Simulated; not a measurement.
# Hf in [Xe] 4f14 5d2 6s2: an all-electron calculation

Aim: the levels, the sizes of the orbitals and the parts of the energy of neutral hafnium.

Method: non-relativistic Kohn-Sham, AM05, spin-polarised, spherical densities, point nucleus; open shells are filled with parallel spins first. Code: a radial shooting solver on a logarithmic mesh, Libxc functionals.

**1. The system**

* element: hafnium (Z = 72)
* charge: 0
* electrons: 72
* configuration: [Xe] 4f14 5d2 6s2

The outer shells:

Hf
```
[Xe] core
4f [↑↓][↑↓][↑↓][↑↓][↑↓][↑↓][↑↓]
5d [↑ ][↑ ][  ][  ][  ]
6s [↑↓]
```

**2. The calculation**

Input:

```text
Z 72
configuration [Xe] 4f14 5d2 6s2 6p0 7s0 5f0 6d0
relativity non-relativistic
functional am05,am05
spin polarised
nucleus point
```

The run is started by

```
$ python run_ks.py task.json out
```

All runs below come from this command, one after another.

What does the calculation give?

As calculated:

```
                        quantity                     value
                    total energy       -14317.6623 hartree
exchange-correlation share of it                    2.00 %
                            −T/E                    0.9996
          highest occupied level        6s down, -3.942 eV
    most extended occupied level  6s down, <r> = 3.91 bohr
 radius at density 0.001 e/bohr³                 5.10 bohr
    maxima of the radial density                         4
         ionisation energy, NIST           6.825 (exp.) eV
```

**Reading.** 6 principal shells are occupied and 4 maxima appear in the radial density; where shells overlap, one shows as a shoulder or not at all. −T/E = 0.9996, near the virial value of 1. Minus the highest eigenvalue, 3.942 eV, is 58 % of the tabulated ionisation energy (6.825 eV); the potential of a semilocal functional falls off too fast, so its top eigenvalue is too shallow. Relativity is left out here, which matters for elements this heavy. Open shells are spherical and high-spin; term and fine-structure splittings are not resolved.

**Sources of the measured values.**

From NIST: ionisation energy of Hf 6.82507 eV.

Cost: the run behind this took 0.34 s of wall time on one thread (processor not recorded).
